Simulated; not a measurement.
# C₇H₁₄: a spread of methods and bases

How do the results and run time of C₇H₁₄ respond when the settings are drawn wide?

The runs use an electronic-structure code, Gaussian basis; the settings change from run to run.

## 1. The geometry

The structure was relaxed beforehand with PBE0-D4 in a triple-zeta def2 set.

SMILES `CC1CCCCC1`, 21 atoms, charge 0, spin multiplicity 1.

Atoms are counted from 1 here; the program's logs count them from 0.

Bond lengths: C1–C2 1.524 Å, C1–H8 1.092 Å, C1–H9 1.093 Å, C1–H10 1.093 Å, C2–C3 1.530 Å, C2–C7 1.530 Å, C2–H11 1.097 Å, C3–C4 1.524 Å, C3–H12 1.095 Å, C3–H13 1.097 Å, C4–C5 1.523 Å, C4–H14 1.096 Å, C4–H15 1.094 Å, C5–C6 1.523 Å, C5–H16 1.094 Å, C5–H17 1.098 Å, C6–C7 1.524 Å, C6–H18 1.096 Å and more. Angles: C2–C1–H8 112.4°, C2–C1–H9 110.8°, C2–C1–H10 110.8°, H8–C1–H9 107.4°, H8–C1–H10 107.4°, H9–C1–H10 107.8°, C1–C2–C3 112.2°, C1–C2–C7 112.2°, C1–C2–H11 107.1°, C3–C2–C7 109.9°, C3–C2–H11 107.6°, C7–C2–H11 107.6°, C2–C3–C4 112.8°, C2–C3–H12 109.8°, C2–C3–H13 108.6°, C4–C3–H12 110.3°, C4–C3–H13 108.6°, H12–C3–H13 106.5° and more.

## 2. r2SCAN50/x2c-TZVPPall

This run has charge -1, multiplicity 2, restricted open-shell orbitals.

Input file in.yaml:

```yaml
crystal:
  periodic: [false, false, false]
  atoms:
    - {symbol: C, position_ang: [1.400473, -0.218756, -1.480618]}
    - {symbol: C, position_ang: [1.202430, -0.159415, 0.028883]}
    - {symbol: C, position_ang: [0.311262, -1.293656, 0.539871]}
    - {symbol: C, position_ang: [-1.152561, -1.110975, 0.158425]}
    - {symbol: C, position_ang: [-1.679581, 0.237358, 0.630420]}
    - {symbol: C, position_ang: [-0.821056, 1.379417, 0.103959]}
    - {symbol: C, position_ang: [0.641740, 1.189203, 0.485647]}
    - {symbol: H, position_ang: [0.461922, -0.106196, -2.027841]}
    - {symbol: H, position_ang: [1.839521, -1.174816, -1.778030]}
    - {symbol: H, position_ang: [2.071880, 0.576062, -1.816396]}
    - {symbol: H, position_ang: [2.190463, -0.280882, 0.488741]}
    - {symbol: H, position_ang: [0.683831, -2.254551, 0.169825]}
    - {symbol: H, position_ang: [0.385235, -1.331484, 1.633724]}
    - {symbol: H, position_ang: [-1.267670, -1.184869, -0.929159]}
    - {symbol: H, position_ang: [-1.750721, -1.922461, 0.583652]}
    - {symbol: H, position_ang: [-2.721260, 0.369283, 0.322725]}
    - {symbol: H, position_ang: [-1.672809, 0.260466, 1.727957]}
    - {symbol: H, position_ang: [-0.918994, 1.434008, -0.986444]}
    - {symbol: H, position_ang: [-1.183812, 2.336572, 0.490463]}
    - {symbol: H, position_ang: [1.250500, 2.002473, 0.076914]}
    - {symbol: H, position_ang: [0.729206, 1.253229, 1.577283]}
basis:
  gaussian: {orbitals: x2c-TZVPPall}
total_charge: -1
magnetization: {spin_polarized: false, initial_magnetization: 1}
hamiltonian: {xc: {name: r2SCAN50}}
output: {forces: true}
```

Launch:

```console
$ dft run in.yaml --threads 2 --pin off --events-out ev --progress --plain --max-ram 32768MiB --backend cuda --devices 0, --max-vram 18GiB
```

Standard output, cut to the lines that bear on the results:

```text
Functional definition: r2SCAN50
  name "r2SCAN50"
  cite "Bursch, Neugebauer, Ehlert & Grimme, J. Chem. Phys. 156, 134105 (2022) doi:10.1063/5.0086040"
  cite "Furness, Kaplan, Ning, Perdew & Sun, J. Phys. Chem. Lett. 11, 8208 (2020) doi:10.1021/acs.jpclett.0c02405"
  cite "Furness, Kaplan, Ning, Perdew & Sun, J. Phys. Chem. Lett. 11, 9248 (2020) doi:10.1021/acs.jpclett.0c03077"
  parent r2scan
[...]
2373 factors; their error is unknown
[...]
mean field -7485.69985567 eV, -275.0943957064 hartree, gradient 9.8e-6 eV, S^2 0.750000; 6 other end points of the search recorded, 0 dependent functions left out
[...]
reference -7485.69986666 eV, -275.0943961101 hartree; 29, 28 occupied and 384, 385 virtual orbitals, 2373 factors
Total energy: -7485.69986666 eV, -275.0943961101 hartree
Relativity: scalar
Atom 0 at     1.400473    -0.218756    -1.480618 Å, force    -0.211105     0.029009     0.042194 eV/Å
Atom 1 at     1.202430    -0.159415     0.028883 Å, force    -0.613708     0.081801     0.005742 eV/Å
Atom 2 at     0.311262    -1.293656     0.539871 Å, force    -0.086105     0.447692    -0.201681 eV/Å
Atom 3 at    -1.152561    -1.110975     0.158425 Å, force     0.228870     0.242777    -0.110561 eV/Å
Atom 4 at    -1.679581     0.237358     0.630420 Å, force     0.248027    -0.032939     0.005268 eV/Å
Atom 5 at    -0.821056     1.379417     0.103959 Å, force     0.156844    -0.298703    -0.098727 eV/Å
Atom 6 at     0.641740     1.189203     0.485647 Å, force    -0.201338    -0.417832    -0.182777 eV/Å
Atom 7 at     0.461922    -0.106196    -2.027841 Å, force     0.284058    -0.035621     0.092402 eV/Å
Atom 8 at     1.839521    -1.174816    -1.778030 Å, force    -0.005746    -0.006312     0.095647 eV/Å
Atom 9 at     2.071880     0.576062    -1.816396 Å, force    -0.003334     0.011504     0.095260 eV/Å
Atom 10 at     2.190463    -0.280882     0.488741 Å, force     0.131380    -0.018018    -0.025292 eV/Å
Atom 11 at     0.683831    -2.254551     0.169825 Å, force     0.038498    -0.006293    -0.017356 eV/Å
Atom 12 at     0.385235    -1.331484     1.633724 Å, force     0.012347    -0.003615    -0.127044 eV/Å
Atom 13 at    -1.267670    -1.184869    -0.929159 Å, force     0.013182    -0.030795     0.365602 eV/Å
Atom 14 at    -1.750721    -1.922461     0.583652 Å, force    -0.028233    -0.026169     0.105882 eV/Å
Atom 15 at    -2.721260     0.369283     0.322725 Å, force    -0.007180    -0.000097    -0.048781 eV/Å
Atom 16 at    -1.672809     0.260466     1.727957 Å, force    -0.010304    -0.005649    -0.319881 eV/Å
Atom 17 at    -0.918994     1.434008    -0.986444 Å, force     0.022843     0.041997     0.364016 eV/Å
Atom 18 at    -1.183812     2.336572     0.490463 Å, force    -0.019818     0.037155     0.104491 eV/Å
Atom 19 at     1.250500     2.002473     0.076914 Å, force     0.038637    -0.004727    -0.017411 eV/Å
Atom 20 at     0.729206     1.253229     1.577283 Å, force     0.012186    -0.005167    -0.126994 eV/Å
Dipole moment:    -0.394343     0.047689    -0.218376 e Å
```

Run time: 23 s. Hardware: 1 × H100 (card shared with other runs) with 2 threads of AMD EPYC 7R13, shared host; peak host memory 1.1 GiB.

Largest force 0.619 eV/Å.

## 3. PBE0-DH/pcseg-2

in.yaml: that of step 2 with these lines changed.

```diff
@@ -25,6 +25,4 @@
 basis:
-  gaussian: {orbitals: x2c-TZVPPall}
-total_charge: -1
-magnetization: {spin_polarized: false, initial_magnetization: 1}
-hamiltonian: {xc: {name: r2SCAN50}}
+  gaussian: {orbitals: pcseg-2}
+hamiltonian: {xc: {name: PBE0-DH}}
 output: {forces: true}
```

Same command.

Standard output, cut to the lines that bear on the results:

```text
Functional definition: PBE0-DH
  name "PBE0-DH"
  cite "Brémond & Adamo, J. Chem. Phys. 135, 024106 (2011) doi:10.1063/1.3604569"
  cite "Perdew, Burke & Ernzerhof, Phys. Rev. Lett. 77, 3865 (1996) doi:10.1103/PhysRevLett.77.3865"
[...]
2352 factors; integrals over basis functions are off by at most 9.4e-4 eV
[...]
mean field -7477.10402622 eV, -274.7785048004 hartree, gradient 5.5e-6 eV, S^2 0.000000; 0 other end points of the search recorded, 0 dependent functions left out
7 core orbitals not correlated: weight in the atoms' cores, before any rotation towards them, 1.000 or more for the frozen orbitals, at most 0.000 for the correlated occupied ones
reference -7477.10405823 eV, -274.7785059767 hartree; 21, 21 occupied and 378, 378 virtual orbitals, 2352 factors
second order -40.05137580 eV of doubles, -0.00000000 eV of singles
[...]
Atom 11 at     0.683831    -2.254551     0.169825 Å, force    -0.051592     0.137680     0.047085 eV/Å
Atom 12 at     0.385235    -1.331484     1.633724 Å, force    -0.015121     0.011192    -0.155208 eV/Å
Atom 13 at    -1.267670    -1.184869    -0.929159 Å, force     0.020633     0.016621     0.159874 eV/Å
Atom 14 at    -1.750721    -1.922461     0.583652 Å, force     0.086805     0.116928    -0.056353 eV/Å
Atom 15 at    -2.721260     0.369283     0.322725 Å, force     0.150406    -0.019127     0.040500 eV/Å
Atom 16 at    -1.672809     0.260466     1.727957 Å, force     0.006416    -0.004425    -0.162911 eV/Å
Atom 17 at    -0.918994     1.434008    -0.986444 Å, force     0.016445    -0.014521     0.160560 eV/Å
Atom 18 at    -1.183812     2.336572     0.490463 Å, force     0.052899    -0.137880    -0.050766 eV/Å
Atom 19 at     1.250500     2.002473     0.076914 Å, force    -0.085555    -0.117247     0.052617 eV/Å
Atom 20 at     0.729206     1.253229     1.577283 Å, force    -0.018376    -0.013460    -0.154669 eV/Å
Dipole moment:     0.005120    -0.000385     0.013874 e Å
```

Wall time 18 s (1 × H100 (card shared with other runs) with 2 threads of AMD EPYC 7R13, shared host); peak host memory 2.4 GiB.

Largest force 0.163 eV/Å, dipole 0.07 D.

## 4. PBE/def2-mTZVP

Options: atoms shaken by 0.08 Å, D3(BJ) with three-body dispersion.

Input file in.yaml:

```yaml
crystal:
  periodic: [false, false, false]
  atoms:
    - {symbol: C, position_ang: [1.449696, -0.228819, -1.503916]}
    - {symbol: C, position_ang: [1.252944, -0.168923, -0.042629]}
    - {symbol: C, position_ang: [0.405558, -1.221308, 0.621625]}
    - {symbol: C, position_ang: [-1.055328, -1.032783, 0.186757]}
    - {symbol: C, position_ang: [-1.713692, 0.251145, 0.755556]}
    - {symbol: C, position_ang: [-0.799231, 1.215696, -0.006869]}
    - {symbol: C, position_ang: [0.767955, 1.169947, 0.480124]}
    - {symbol: H, position_ang: [0.509865, -0.094543, -2.052786]}
    - {symbol: H, position_ang: [1.912938, -1.242692, -1.828360]}
    - {symbol: H, position_ang: [2.166866, 0.677729, -1.890296]}
    - {symbol: H, position_ang: [2.218741, -0.365686, 0.491247]}
    - {symbol: H, position_ang: [0.605707, -2.204110, -0.079061]}
    - {symbol: H, position_ang: [0.363113, -1.284485, 1.644256]}
    - {symbol: H, position_ang: [-1.253963, -1.236424, -1.000903]}
    - {symbol: H, position_ang: [-1.716922, -1.918556, 0.652135]}
    - {symbol: H, position_ang: [-2.598045, 0.392455, 0.319339]}
    - {symbol: H, position_ang: [-1.707706, 0.176796, 1.676294]}
    - {symbol: H, position_ang: [-0.886886, 1.478316, -0.928875]}
    - {symbol: H, position_ang: [-1.241091, 2.195241, 0.612973]}
    - {symbol: H, position_ang: [1.260708, 2.007963, 0.066833]}
    - {symbol: H, position_ang: [0.640738, 1.299252, 1.568825]}
basis:
  gaussian: {orbitals: def2-mTZVP}
hamiltonian: {xc: {name: PBE}, dispersion: d3bjatm}
output: {forces: true}
```

Launch:

```console
$ dft run in.yaml --threads 2 --pin off --events-out ev --progress --plain --max-ram 32768MiB --backend cpu
```

Standard output, cut to the lines that bear on the results:

```text
Functional definition: PBE
  name "PBE"
  cite "Perdew, Burke & Ernzerhof, Phys. Rev. Lett. 77, 3865 (1996) doi:10.1103/PhysRevLett.77.3865"
  parent pbe
[...]
1904 factors; their error is unknown
[...]
mean field -7475.04825493 eV, -274.7029565989 hartree, gradient 2.1e-5 eV, S^2 0.000000; 0 other end points of the search recorded, 0 dependent functions left out
[...]
reference -7475.04830746 eV, -274.7029585296 hartree; 28, 28 occupied and 147, 147 virtual orbitals, 1904 factors
Total energy: -7475.59270920 eV, -274.7229649245 hartree
Atom 0 at     1.449696    -0.228819    -1.503916 Å, force     1.880908     0.466106    -2.167192 eV/Å
Atom 1 at     1.252944    -0.168923    -0.042629 Å, force     2.237570     0.463344     3.649416 eV/Å
Atom 2 at     0.405558    -1.221308     0.621625 Å, force    -1.956308    -2.418533    -6.896069 eV/Å
[...]
Atom 11 at     0.605707    -2.204110    -0.079061 Å, force     0.245934     1.303904     2.559773 eV/Å
Atom 12 at     0.363113    -1.284485     1.644256 Å, force     0.894353    -0.457237     2.741284 eV/Å
Atom 13 at    -1.253963    -1.236424    -1.000903 Å, force     0.583231     0.933003     2.510332 eV/Å
Atom 14 at    -1.716922    -1.918556     0.652135 Å, force     1.398667     0.977716    -0.825220 eV/Å
Atom 15 at    -2.598045     0.392455     0.319339 Å, force    -4.271146     0.272976    -1.239617 eV/Å
Atom 16 at    -1.707706     0.176796     1.676294 Å, force     0.272675     0.226715     9.324876 eV/Å
Atom 17 at    -0.886886     1.478316    -0.928875 Å, force    -1.158009     0.718896    -6.235784 eV/Å
Atom 18 at    -1.241091     2.195241     0.612973 Å, force     1.375279    -0.899963    -1.803008 eV/Å
Atom 19 at     1.260708     2.007963     0.066833 Å, force     0.851980     1.158710    -0.503483 eV/Å
Atom 20 at     0.640738     1.299252     1.568825 Å, force     0.740677    -0.405868    -0.050841 eV/Å
Dipole moment:    -0.022562     0.033251     0.024069 e Å
```

It took 5.5 s on 2 threads of AMD EPYC 7R13, shared host; peak memory 0.29 GiB.

Largest force 12.553 eV/Å, dipole 0.22 D.

## 5. BHLYP/cc-pVTZ

Options: a grid of angular degree 11, a point charge of 0.50 e beside it.

Input file in.yaml:

```yaml
crystal:
  periodic: [false, false, false]
  atoms:
    - {symbol: C, position_ang: [1.400473, -0.218756, -1.480618]}
    - {symbol: C, position_ang: [1.202430, -0.159415, 0.028883]}
    - {symbol: C, position_ang: [0.311262, -1.293656, 0.539871]}
    - {symbol: C, position_ang: [-1.152561, -1.110975, 0.158425]}
    - {symbol: C, position_ang: [-1.679581, 0.237358, 0.630420]}
    - {symbol: C, position_ang: [-0.821056, 1.379417, 0.103959]}
    - {symbol: C, position_ang: [0.641740, 1.189203, 0.485647]}
    - {symbol: H, position_ang: [0.461922, -0.106196, -2.027841]}
    - {symbol: H, position_ang: [1.839521, -1.174816, -1.778030]}
    - {symbol: H, position_ang: [2.071880, 0.576062, -1.816396]}
    - {symbol: H, position_ang: [2.190463, -0.280882, 0.488741]}
    - {symbol: H, position_ang: [0.683831, -2.254551, 0.169825]}
    - {symbol: H, position_ang: [0.385235, -1.331484, 1.633724]}
    - {symbol: H, position_ang: [-1.267670, -1.184869, -0.929159]}
    - {symbol: H, position_ang: [-1.750721, -1.922461, 0.583652]}
    - {symbol: H, position_ang: [-2.721260, 0.369283, 0.322725]}
    - {symbol: H, position_ang: [-1.672809, 0.260466, 1.727957]}
    - {symbol: H, position_ang: [-0.918994, 1.434008, -0.986444]}
    - {symbol: H, position_ang: [-1.183812, 2.336572, 0.490463]}
    - {symbol: H, position_ang: [1.250500, 2.002473, 0.076914]}
    - {symbol: H, position_ang: [0.729206, 1.253229, 1.577283]}
basis:
  gaussian: {orbitals: cc-pVTZ, final_grid: {core_spheres: 5, valence_spheres: 4, degree: 11}, point_charges: [{charge: 0.50, position_ang: [4.863, -0.738, 0.755]}]}
hamiltonian: {xc: {name: BHLYP}}
```

Launch:

```console
$ dft run in.yaml --threads 2 --pin off --events-out ev --progress --plain --max-ram 32768MiB --backend cuda --devices 0, --max-vram 18GiB
```

Standard output:

```text
Functional definition: BHLYP
  name "BHLYP"
  cite "Becke, J. Chem. Phys. 98, 1372 (1993) doi:10.1063/1.464304"
  cite "Becke, Phys. Rev. A 38, 3098 (1988) doi:10.1103/PhysRevA.38.3098"
  cite "Lee, Yang & Parr, Phys. Rev. B 37, 785 (1988) doi:10.1103/PhysRevB.37.785"
  parameter a = 0.5
  exchange = (1 - a)*b88_x + a*exact_x
  correlation = lyp_c
2184 factors; their error is unknown
mean field evaluation 1: about -7475.5363 eV, gradient 6.6e1 eV
mean field evaluation 2: about -7475.4850 eV, gradient 6.7e1 eV
mean field evaluation 4: about -7485.9392 eV, gradient 2.1e0 eV
mean field evaluation 8: about -7485.9745 eV, gradient 1.7e-1 eV
mean field evaluation 16: about -7485.9746 eV, gradient 2.0e-4 eV
mean field -7485.97461871 eV, -275.1044930616 hartree, gradient 2.0e-5 eV, S^2 0.000000; 0 other end points of the search recorded, 0 dependent functions left out
reference -7485.97471059 eV, -275.1044964381 hartree; 28, 28 occupied and 378, 378 virtual orbitals, 2184 factors
Total energy: -7485.97471059 eV, -275.1044964381 hartree
```

Run time: 12 s. Hardware: 1 × H100 (card shared with other runs) with 2 threads of AMD EPYC 7R13, shared host; peak host memory 0.89 GiB.

## 6. wB97X-V/def2-TZVPP

Options: charge +1, multiplicity 2, atoms shaken by 0.08 Å, high accuracy, the search for lower states set to off.

Input file in.yaml:

```yaml
crystal:
  periodic: [false, false, false]
  atoms:
    - {symbol: C, position_ang: [1.339084, -0.175976, -1.553734]}
    - {symbol: C, position_ang: [1.154329, -0.071717, -0.048014]}
    - {symbol: C, position_ang: [0.377070, -1.256469, 0.511646]}
    - {symbol: C, position_ang: [-1.193425, -1.137385, 0.230594]}
    - {symbol: C, position_ang: [-1.453589, 0.322980, 0.590017]}
    - {symbol: C, position_ang: [-0.795549, 1.386118, 0.047662]}
    - {symbol: C, position_ang: [0.652866, 1.312393, 0.436854]}
    - {symbol: H, position_ang: [0.606543, -0.182945, -2.073811]}
    - {symbol: H, position_ang: [1.838636, -1.151973, -1.881873]}
    - {symbol: H, position_ang: [1.978226, 0.557850, -1.811657]}
    - {symbol: H, position_ang: [2.312080, -0.199873, 0.369806]}
    - {symbol: H, position_ang: [0.698843, -2.277141, 0.132448]}
    - {symbol: H, position_ang: [0.477007, -1.454932, 1.721929]}
    - {symbol: H, position_ang: [-1.206971, -1.130639, -0.941164]}
    - {symbol: H, position_ang: [-1.845926, -2.002786, 0.453641]}
    - {symbol: H, position_ang: [-2.628479, 0.438535, 0.329312]}
    - {symbol: H, position_ang: [-1.504335, 0.208995, 1.708038]}
    - {symbol: H, position_ang: [-0.946899, 1.310713, -1.103517]}
    - {symbol: H, position_ang: [-1.078011, 2.305062, 0.434876]}
    - {symbol: H, position_ang: [1.184268, 1.887427, 0.190646]}
    - {symbol: H, position_ang: [0.867582, 1.392637, 1.570177]}
basis:
  gaussian: {orbitals: def2-TZVPP}
total_charge: 1
magnetization: {spin_polarized: true, initial_magnetization: 1}
hamiltonian: {xc: {name: wB97X-V}}
accuracy: high
scf: {lower_state_search: off}
output: {forces: true}
```

Launched as before.

Standard output, cut to the lines that bear on the results:

```text
Functional definition: wB97X-V
  name "wB97X-V"
  cite "Mardirossian & Head-Gordon, Phys. Chem. Chem. Phys. 16, 9904 (2014) doi:10.1039/C3CP54374A"
  cite "Becke, J. Chem. Phys. 107, 8554 (1997) doi:10.1063/1.475007"
  cite "Vydrov & Van Voorhis, J. Chem. Phys. 133, 244103 (2010) doi:10.1063/1.3521275"
[...]
      + integral(e_c_pw_opposite_spin*poly(b97_u_opposite, cos0, cos1)) + vv10(b, c)
[...]
7563 factors; integrals over basis functions are off by at most 7.5e-8 eV
690 factors; integrals over basis functions are off by at most 2.6e-9 eV
[...]
mean field -7473.70232381 eV, -274.6534945427 hartree, gradient 9.3e-8 eV, S^2 0.755777; 0 other end points of the search recorded, 0 dependent functions left out
[...]
reference -7473.70232358 eV, -274.6534945343 hartree; 28, 27 occupied and 385, 386 virtual orbitals, 7563 factors
Total energy: -7473.70232358 eV, -274.6534945343 hartree
[...]
Atom 13 at    -1.206971    -1.130639    -0.941164 Å, force    -0.049994    -0.379993     1.667690 eV/Å
Atom 14 at    -1.845926    -2.002786     0.453641 Å, force     0.455268     0.824103     0.941121 eV/Å
Atom 15 at    -2.628479     0.438535     0.329312 Å, force     1.670301    -0.483395     0.172769 eV/Å
Atom 16 at    -1.504335     0.208995     1.708038 Å, force     0.212906     1.250539    -0.525000 eV/Å
Atom 17 at    -0.946899     1.310713    -1.103517 Å, force     0.526912     0.756841     1.731723 eV/Å
Atom 18 at    -1.078011     2.305062     0.434876 Å, force    -0.978431     2.202290     0.649909 eV/Å
Atom 19 at     1.184268     1.887427     0.190646 Å, force    12.749718    15.232552    -7.501335 eV/Å
Atom 20 at     0.867582     1.392637     1.570177 Å, force    -1.178667    -0.516169    -1.296952 eV/Å
Dipole moment:    -0.222846    -0.032334     0.156517 e Å
Checks for a lower state left out: stability, starts, cluster_reference, orbital_swaps, neighbouring_geometries, increment
```

Wall time 37 s (1 × H100 (card shared with other runs) with 2 threads of AMD EPYC 7R13, shared host); peak host memory 1.9 GiB.

Largest force 21.233 eV/Å, ⟨S²⟩ 0.756.

(Continued in part 2 of 2.)
